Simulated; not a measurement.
# InBr₂ (doublet): relaxing a cheap start

Where does this start of InBr₂ (doublet) end when it is relaxed?

Computed with an electronic-structure code, Gaussian basis. Level: UKS PBE0/def2-TZVP.

### 1 The system as given

3 atoms, charge 0, spin multiplicity 2.

Atoms are counted from 1 here; the program's logs count them from 0.

Bond lengths: In1–Br2 2.633 Å, In1–Br3 2.633 Å. Angles: Br2–In1–Br3 114.8°.

As a file:

| atom | x (Å) | y (Å) | z (Å) |
| --- | --- | --- | --- |
| In1 | 0.01991 | 0.00092 | -0.82542 |
| Br2 | -0.02646 | 2.21723 | 0.59523 |
| Br3 | -0.00215 | -2.21855 | 0.59086 |

The start was built by rule and, where that kept it together, relaxed with GFN2-xTB. Sticks and bond lists go by distance. No spin-orbit coupling is included. Elements past krypton take def2 core potentials. 

### 2 Relaxation

The input, in.yaml:

```yaml
crystal:
  periodic: [false, false, false]
  atoms:
    - {symbol: In, position_ang: [0.019910, 0.000922, -0.825417]}
    - {symbol: Br, position_ang: [-0.026460, 2.217225, 0.595225]}
    - {symbol: Br, position_ang: [-0.002150, -2.218550, 0.590857]}
basis:
  gaussian: {orbitals: def2-TZVP}
magnetization: {spin_polarized: true, initial_magnetization: 1}
hamiltonian: {xc: pbe0}
relax: {f_tol: 0.004, max_steps: 80}
```

Command:

```console
dft run in.yaml --threads 1 --pin off --events-out ev --progress --plain --max-ram 2176MiB
```

Output:

```text
Functional definition: PBE0
  name "PBE0"
  cite "Adamo & Barone, J. Chem. Phys. 110, 6158 (1999) doi:10.1063/1.478522"
  cite "Perdew, Burke & Ernzerhof, Phys. Rev. Lett. 77, 3865 (1996) doi:10.1103/PhysRevLett.77.3865"
  parent pbe
  parameter a = 0.25
  parameter kappa = 0.804
  parameter beta = 0.06672455060314922
  exchange = (1 - a)*pbe_x(kappa = kappa, mu = beta*pi^2/3) + a*exact_x
  correlation = pbe_c(beta = beta)
1209 factors; integrals over basis functions are off by at most 1.9e-4 eV
mean field evaluation 1: about -145251.6311 eV, gradient 1.3e1 eV
mean field evaluation 2: about -145250.1399 eV, gradient 2.2e1 eV
mean field evaluation 4: about -145252.9381 eV, gradient 5.8e-1 eV
mean field evaluation 8: about -145252.9535 eV, gradient 2.0e-2 eV
mean field evaluation 16: about -145252.9535 eV, gradient 4.1e-5 eV
mean field -145252.95351373 eV, -5337.9475856416 hartree, gradient 7.1e-6 eV, S^2 0.756359; 0 other end points of the search recorded, 0 dependent functions left out
the calculation of the forces begins
reference -145252.95354238 eV, -5337.9475866945 hartree; 46, 45 occupied and 100, 101 virtual orbitals, 1209 factors
relax step   1: F+E_penalty+E_count = -145252.95351373 eV  Δ(F+E_penalty+E_count) = +0.000e0 eV  max|allowed force component| = 1.111e0 eV/Å  Δτ_max = 0.0000 Å  (34 SCF iters, accepted)
these checks for a lower state are left out or cut short: starts, cluster_reference, orbital_swaps, neighbouring_geometries, increment
1209 factors; integrals over basis functions are off by at most 1.8e-4 eV
mean field -145253.09297684 eV, -5337.9527108163 hartree, gradient 2.5e-5 eV, S^2 0.754603; 0 other end points of the search recorded, 0 dependent functions left out
the calculation of the forces begins
reference -145253.09300526 eV, -5337.9527118607 hartree; 46, 45 occupied and 100, 101 virtual orbitals, 1209 factors
relax step   2: F+E_penalty+E_count = -145253.09297684 eV  Δ(F+E_penalty+E_count) = -1.395e-1 eV  max|allowed force component| = 1.914e-2 eV/Å  Δτ_max = 0.1155 Å  (34 SCF iters, accepted)
these checks for a lower state are left out or cut short: starts, cluster_reference, orbital_swaps, neighbouring_geometries, increment
1209 factors; integrals over basis functions are off by at most 1.8e-4 eV
mean field evaluation 32: about -145253.0932 eV, gradient 4.6e-4 eV
mean field -145253.09319890 eV, -5337.9527189768 hartree, gradient 1.8e-5 eV, S^2 0.754642; 0 other end points of the search recorded, 0 dependent functions left out
the calculation of the forces begins
reference -145253.09322733 eV, -5337.9527200216 hartree; 46, 45 occupied and 100, 101 virtual orbitals, 1209 factors
relax step   3: F+E_penalty+E_count = -145253.09319890 eV  Δ(F+E_penalty+E_count) = -2.221e-4 eV  max|allowed force component| = 9.046e-3 eV/Å  Δτ_max = 0.0097 Å  (36 SCF iters, accepted)
these checks for a lower state are left out or cut short: starts, cluster_reference, orbital_swaps, neighbouring_geometries, increment
1209 factors; integrals over basis functions are off by at most 1.7e-4 eV
mean field -145253.09322103 eV, -5337.9527197901 hartree, gradient 8.1e-6 eV, S^2 0.754643; 0 other end points of the search recorded, 0 dependent functions left out
the calculation of the forces begins
reference -145253.09324947 eV, -5337.9527208351 hartree; 46, 45 occupied and 100, 101 virtual orbitals, 1209 factors
relax step   4: F+E_penalty+E_count = -145253.09322103 eV  Δ(F+E_penalty+E_count) = -2.213e-5 eV  max|allowed force component| = 2.082e-3 eV/Å  Δτ_max = 0.0041 Å  (30 SCF iters, accepted)
1209 factors; integrals over basis functions are off by at most 1.7e-4 eV
mean field -145253.09322103 eV, -5337.9527197901 hartree, gradient 8.1e-6 eV, S^2 0.754643; 1 other end points of the search recorded, 0 dependent functions left out
the calculation of the forces begins
reference -145253.09324947 eV, -5337.9527208351 hartree; 46, 45 occupied and 100, 101 virtual orbitals, 1209 factors
Total energy: -145253.09324947 eV, -5337.9527208351 hartree
Atom 0 at     0.016847     0.000780    -0.698437 Å, force     0.000050     0.000002    -0.002082 eV/Å
Atom 1 at    -0.024740     2.182846     0.531701 Å, force    -0.000032     0.001333     0.001042 eV/Å
Atom 2 at    -0.000807    -2.184029     0.527401 Å, force    -0.000018    -0.001336     0.001039 eV/Å
Dipole moment:     0.011424     0.000529    -0.473618 e Å
```

Wall time 85 s (1 thread of Intel Xeon Platinum 8175M at 2.50GHz, shared host); peak memory 0.57 GiB.

Step by step:

| step | energy from step 1 (eV) | largest force component (eV/Å) |
| --- | --- | --- |
| 1 | 0.0000 | 1.1110 |
| 2 | -0.1395 | 0.0191 |
| 3 | -0.1397 | 0.0090 |
| 4 | -0.1397 | 0.0021 |

Bonds that changed most:

| bond | before (Å) | after (Å) | change (Å) |
| --- | --- | --- | --- |
| In1–Br2 | 2.633 | 2.505 | -0.128 |
| In1–Br3 | 2.633 | 2.505 | -0.128 |

Mulliken charges at the end point, from the report:

| atom | value (e) |
| --- | --- |
| In1 | 0.67 |
| Br2 | -0.33 |
| Br3 | -0.33 |

At the end: Bond lengths: In1–Br2 2.505 Å, In1–Br3 2.505 Å. Angles: Br2–In1–Br3 121.3°.

### 3 What came out

| quantity | value |
| --- | --- |
| steps | 4 |
| energy gained | 0.140 eV |
| shift from the start (rms) | 0.094 Å |
| total energy | -145253.0932 eV |
| dipole moment | 2.28 D |
| ⟨S²⟩ | 0.755 |

The bonds of the start are those of the end. In1–Br2 went from 2.633 to 2.505 Å. No vibrations were run, so this is a stationary point, not a proven minimum, and this spin need not be the ground state's.
